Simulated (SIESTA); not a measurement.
# LuAs under changes of volume

One of the cells (23.320 Å³/atom); the others are scaled copies at fixed shape and fractional positions:

```
Lu As
1.0
     0.00000    2.85699    2.85699
     2.85699    0.00000    2.85699
     2.85699    2.85699    0.00000
Lu As
1 1
Direct
  0.50000 0.50000 0.50000
  0.00000 0.00000 0.00000
```

The cell is a database's computed one.

* Program: SIESTA 5.4.2
* Functional: PBE
* Potentials or basis: PseudoDojo 0.4 standard (PBE files)
* Basis: DZP (energy shift 0.003 Ry; two zetas on semicore shells)
* Grid cutoff: 500 Ry
* Energy shift: 0.003 Ry
* k mesh: 8 × 8 × 8
* Occupations: fermi-dirac, width 0.05 eV
* Spin: no spin polarisation

```csv
volume (Å³/atom),energy over the lowest point (meV/atom),pressure (GPa)
21.491,33.48,7.0
21.948,16.77,4.8
22.405,5.96,2.9
23.320,0.00,-0.7
23.777,4.11,-2.1
24.234,?,?
```

Question: What does the run at 24.234 Å³/atom give?

Answer: Energy over the lowest point 12.07 meV/atom; pressure -3.4 GPa.

Worked out: A Birch-Murnaghan fit of order 3 (a polynomial in V^(-2/3)) to the other rows has its minimum at 23.14 Å³/atom with B0 = V·E''(V) = 84 GPa and B' = 3.1. It gives 12.42 meV/atom at 24.234 Å³/atom, against the run's 12.07, and -dE/dV = -3.6 GPa, against -3.4.

Energies are extrapolated to zero smearing.

Caveats: the basis of atomic orbitals isn't converged, which shifts pressures, moduli and gaps.

Cost: 6 timed runs behind this (PBE single point; inputs of 2 atoms) took 54 to 66 s of wall time each (median 60 s), on one thread of Arm Neoverse V2. Launch command of the longest: `siesta < LuAs.fdf > LuAs.out 2>&1`. The hosts were shared with other jobs.
